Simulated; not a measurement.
# CH5BFN: single points with varied inputs, part 2 of 2

Gaussian basis; the settings change from run to run. Earlier steps stand in the parts before.

### Step 7. B2GP-PLYP/x2c-TZVPPall

Set apart from the defaults: charge -1, multiplicity 2.

Contents of in.yaml:

```yaml
crystal:
  periodic: [false, false, false]
  atoms:
    - {symbol: N, position_ang: [-0.618926, 0.707667, -0.943609]}
    - {symbol: C, position_ang: [0.263050, -0.282224, -0.360225]}
    - {symbol: B, position_ang: [0.059918, -0.543982, 1.158712]}
    - {symbol: F, position_ang: [-0.702873, 0.267449, 1.878401]}
    - {symbol: H, position_ang: [-0.275449, 1.047789, -1.830621]}
    - {symbol: H, position_ang: [-0.742571, 1.501380, -0.330240]}
    - {symbol: H, position_ang: [1.347001, -0.059373, -0.453039]}
    - {symbol: H, position_ang: [0.150972, -1.245727, -0.877213]}
    - {symbol: H, position_ang: [0.607277, -1.439279, 1.740733]}
basis:
  gaussian: {orbitals: x2c-TZVPPall}
total_charge: -1
magnetization: {spin_polarized: true, initial_magnetization: 1}
hamiltonian: {xc: {name: B2GP-PLYP}}
output: {forces: true}
```

The run is started by

```sh
$ dft run in.yaml --threads 2 --pin off --events-out ev --progress --plain --max-ram 4352MiB
```

The log of the run, shortened:

```text
Functional definition: B2GP-PLYP
  name "B2GP-PLYP"
  cite "Karton, Tarnopolsky, Lamère, Schatz & Martin, J. Phys. Chem. A 112, 12868 (2008) doi:10.1021/jp801805p"
  cite "Becke, Phys. Rev. A 38, 3098 (1988) doi:10.1103/PhysRevA.38.3098"
  cite "Lee, Yang & Parr, Phys. Rev. B 37, 785 (1988) doi:10.1103/PhysRevB.37.785"
[...]
1166 factors; integrals over basis functions are off by at most 1.0e-3 eV
[...]
mean field -5993.56706817 eV, -220.2595271694 hartree, gradient 8.0e-6 eV, S^2 0.755682; 2 other end points of the search recorded, 0 dependent functions left out
4 core orbitals not correlated: weight in the atoms' cores, before any rotation towards them, 1.000 or more for the frozen orbitals, at most 0.000 for the correlated occupied ones
reference -5993.56718805 eV, -220.2595315750 hartree; 13, 12 occupied and 177, 178 virtual orbitals, 1166 factors
second order -23.49791569 eV of doubles, -0.00000000 eV of singles
[...]
Total energy: -6002.02643770 eV, -220.5704032657 hartree
Relativity: scalar
Atom 0 at    -0.618926     0.707667    -0.943609 Å, force    -0.454885     0.284976    -0.456167 eV/Å
Atom 1 at     0.263050    -0.282224    -0.360225 Å, force     1.148787    -0.638799    -0.491314 eV/Å
Atom 2 at     0.059918    -0.543982     1.158712 Å, force     1.107832    -2.353063    -0.148368 eV/Å
Atom 3 at    -0.702873     0.267449     1.878401 Å, force    -1.909584     2.314949     1.750213 eV/Å
Atom 4 at    -0.275449     1.047789    -1.830621 Å, force     0.064782     0.107837     0.097216 eV/Å
Atom 5 at    -0.742571     1.501380    -0.330240 Å, force     0.127625    -0.157048     0.025093 eV/Å
Atom 6 at     1.347001    -0.059373    -0.453039 Å, force    -0.154411     0.356951    -0.612635 eV/Å
Atom 7 at     0.150972    -1.245727    -0.877213 Å, force    -0.109871     0.260717    -0.190183 eV/Å
Atom 8 at     0.607277    -1.439279     1.740733 Å, force     0.179726    -0.176520     0.026144 eV/Å
Dipole moment:     0.022755     0.672294    -0.723794 e Å
```

Wall time 28 s (2 threads of Arm Neoverse V1, shared host); peak memory 0.95 GiB.

Largest force 3.474 eV/Å, ⟨S²⟩ 0.756.

### Step 8. wB97/6-31G

Set apart from the defaults: charge -1, multiplicity 2, the search for lower states set to off.

in.yaml: that of step 7 with these lines changed.

```diff
@@ -13,6 +13,7 @@
 basis:
-  gaussian: {orbitals: x2c-TZVPPall}
+  gaussian: {orbitals: 6-31G}
 total_charge: -1
 magnetization: {spin_polarized: true, initial_magnetization: 1}
-hamiltonian: {xc: {name: B2GP-PLYP}}
+hamiltonian: {xc: {name: wB97}}
+scf: {lower_state_search: off}
 output: {forces: true}
```

Launched as before.

The log of the run, shortened:

```text
Functional definition: wB97
  name "wB97"
  cite "Chai & Head-Gordon, J. Chem. Phys. 128, 084106 (2008) doi:10.1063/1.2834918"
  cite "Becke, J. Chem. Phys. 107, 8554 (1997) doi:10.1063/1.475007"
[...]
  # The coefficients of nought are those of the uniform gas.
[...]
      + integral(e_c_pw_opposite_spin*poly(b97_u_opposite, 1, cos1, cos2, cos3, cos4))
[...]
621 factors; integrals over basis functions are off by at most 2.2e-4 eV
265 factors; integrals over basis functions are off by at most 1.5e-5 eV
[...]
mean field -5997.54564071 eV, -220.4057370138 hartree, gradient 9.3e-6 eV, S^2 0.754167; 0 other end points of the search recorded, 0 dependent functions left out
[...]
reference -5997.54563600 eV, -220.4057368405 hartree; 17, 16 occupied and 29, 30 virtual orbitals, 621 factors
Total energy: -5997.54563600 eV, -220.4057368405 hartree
Atom 0 at    -0.618926     0.707667    -0.943609 Å, force    -0.041695     0.620925    -0.418172 eV/Å
Atom 1 at     0.263050    -0.282224    -0.360225 Å, force     0.878326    -0.957299    -0.158964 eV/Å
Atom 2 at     0.059918    -0.543982     1.158712 Å, force     2.500005    -3.643697    -1.675530 eV/Å
Atom 3 at    -0.702873     0.267449     1.878401 Å, force    -3.616454     4.049554     3.389005 eV/Å
Atom 4 at    -0.275449     1.047789    -1.830621 Å, force    -0.013999     0.113184    -0.440629 eV/Å
Atom 5 at    -0.742571     1.501380    -0.330240 Å, force    -0.271787    -0.021281     0.386223 eV/Å
Atom 6 at     1.347001    -0.059373    -0.453039 Å, force     0.341004     0.474476    -0.827648 eV/Å
Atom 7 at     0.150972    -1.245727    -0.877213 Å, force    -0.128118    -0.148091    -0.468925 eV/Å
Atom 8 at     0.607277    -1.439279     1.740733 Å, force     0.352717    -0.487771     0.214641 eV/Å
Dipole moment:     0.089891     0.637500    -0.667507 e Å
Checks for a lower state left out: stability, starts, cluster_reference, orbital_swaps, neighbouring_geometries, increment
```

Wall time 3 s (2 threads of Arm Neoverse V1, shared host).

Largest force 6.400 eV/Å, ⟨S²⟩ 0.754.

### Step 9. wB97X/cc-pVDZ

This run has the search for lower states set to full.

in.yaml: that of step 8 with these lines changed.

```diff
@@ -13,7 +13,4 @@
 basis:
-  gaussian: {orbitals: 6-31G}
-total_charge: -1
-magnetization: {spin_polarized: true, initial_magnetization: 1}
-hamiltonian: {xc: {name: wB97}}
-scf: {lower_state_search: off}
-output: {forces: true}
+  gaussian: {orbitals: cc-pVDZ}
+hamiltonian: {xc: {name: wB97X}}
+scf: {lower_state_search: full}
```

The command is unchanged.

The log of the run, shortened:

```text
Functional definition: wB97X
  name "wB97X"
  cite "Chai & Head-Gordon, J. Chem. Phys. 128, 084106 (2008) doi:10.1063/1.2834918"
  cite "Becke, J. Chem. Phys. 107, 8554 (1997) doi:10.1063/1.475007"
[...]
  # The coefficients of nought are those of the uniform gas.
[...]
      + exact_x_lr(omega)
[...]
      + integral(e_c_pw_opposite_spin*poly(b97_u_opposite, 1, cos1, cos2, cos3, cos4))
958 factors; their error is unknown
237 factors; integrals over basis functions are off by at most 9.0e-6 eV
[...]
mean field -6001.54468391 eV, -220.5526991407 hartree, gradient 6.7e-5 eV, S^2 0.000000; 0 other end points of the search recorded, 0 dependent functions left out
reference -6001.54465826 eV, -220.5526981979 hartree; 16, 16 occupied and 65, 65 virtual orbitals, 958 factors
Total energy: -6001.54465826 eV, -220.5526981979 hartree
```

It took 3.2 s on 2 threads of Arm Neoverse V1, shared host.

### Step 10. RPA/aug-cc-pVTZ

Options: unrestricted orbitals, coordinates scaled by 1.12, high accuracy.

Contents of in.yaml:

```yaml
crystal:
  periodic: [false, false, false]
  atoms:
    - {symbol: N, position_ang: [-0.693198, 0.792587, -1.056842]}
    - {symbol: C, position_ang: [0.294616, -0.316090, -0.403451]}
    - {symbol: B, position_ang: [0.067109, -0.609260, 1.297758]}
    - {symbol: F, position_ang: [-0.787218, 0.299542, 2.103809]}
    - {symbol: H, position_ang: [-0.308502, 1.173524, -2.050296]}
    - {symbol: H, position_ang: [-0.831680, 1.681546, -0.369869]}
    - {symbol: H, position_ang: [1.508642, -0.066497, -0.507403]}
    - {symbol: H, position_ang: [0.169089, -1.395214, -0.982478]}
    - {symbol: H, position_ang: [0.680150, -1.611993, 1.949621]}
basis:
  gaussian: {orbitals: aug-cc-pVTZ}
magnetization: {spin_polarized: true, initial_magnetization: 0}
hamiltonian: {xc: {name: HSE06}}
correlation: {method: rpa}
accuracy: high
```

Launched as before.

The log of the run, shortened:

```text
Functional definition: HSE06
  name "HSE06"
  cite "Heyd, Scuseria & Ernzerhof, J. Chem. Phys. 118, 8207 (2003) doi:10.1063/1.1564060"
  cite "Krukau, Vydrov, Izmaylov & Scuseria, J. Chem. Phys. 125, 224106 (2006) doi:10.1063/1.2404663"
  cite "Heyd & Scuseria, J. Chem. Phys. 120, 7274 (2004) doi:10.1063/1.1668634"
  cite "Ernzerhof & Perdew, J. Chem. Phys. 109, 3313 (1998) doi:10.1063/1.476928"
  cite "Perdew, Burke & Ernzerhof, Phys. Rev. Lett. 77, 3865 (1996) doi:10.1103/PhysRevLett.77.3865"
  parent pbe
[...]
  # The whole range is PBE's own exchange, as in plane waves. The composition of these papers is wPBEh.
[...]
4678 factors; integrals over basis functions are off by at most 3.0e-9 eV
158 factors; integrals over basis functions are off by at most 2.2e-9 eV
[...]
mean field -5995.82258357 eV, -220.3424158317 hartree, gradient 2.0e-8 eV, S^2 0.000000; 0 other end points of the search recorded, 0 dependent functions left out
4 core orbitals not correlated: weight in the atoms' cores, before any rotation towards them, 1.000 or more for the frozen orbitals, at most 0.000 for the correlated occupied ones
reference -5968.96536098 eV, -219.3554311061 hartree; 12, 12 occupied and 283, 283 virtual orbitals, 4678 factors
Total energy: -6000.63921854 eV, -220.5194239019 hartree
```

Wall time 1.7 min (2 threads of Arm Neoverse V1, shared host); peak memory 3 GiB.

⟨S²⟩ 0.000.

### Step 11. The runs in one table

```
                 level  charge  multiplicity  geometry  functions  energy (eV)     time
     CAM-B3LYP/pcseg-2       1             2   relaxed        190    -5993.491      7 s
        BHLYP/def2-SVP       1             2    shaken         81    -5985.770    1.6 s
      B3LYP/def2-mTZVP       0             1   relaxed         91    -6008.740    1.1 s
         PBE/6-31++G**       0             1    shaken        106    -5990.948    1.6 s
        B3LYP/def2-SVP       0             1   relaxed         81    -5998.655    0.9 s
B2GP-PLYP/x2c-TZVPPall      -1             2   relaxed        194    -6002.026     28 s
            wB97/6-31G      -1             2   relaxed         46    -5997.546      3 s
         wB97X/cc-pVDZ       0             1   relaxed         81    -6001.545    3.2 s
       RPA/aug-cc-pVTZ       0             1    scaled        299    -6000.639  1.7 min
```

### Step 12. Summary of results

This closing draws on all 2 parts.

| quantity | value |
| --- | --- |
| runs | 9 |
| quickest | B3LYP/def2-SVP, 0.9 s |
| slowest | RPA/aug-cc-pVTZ, 1.7 min |
| spread of total energies, same state and geometry | 10.1 eV |

**Reading.** Run time spans a factor of 116, from B3LYP/def2-SVP to RPA/aug-cc-pVTZ. The jobs differ in tasks and options as well as level. The totals spread over 10 eV; they can't be compared across methods or bases.
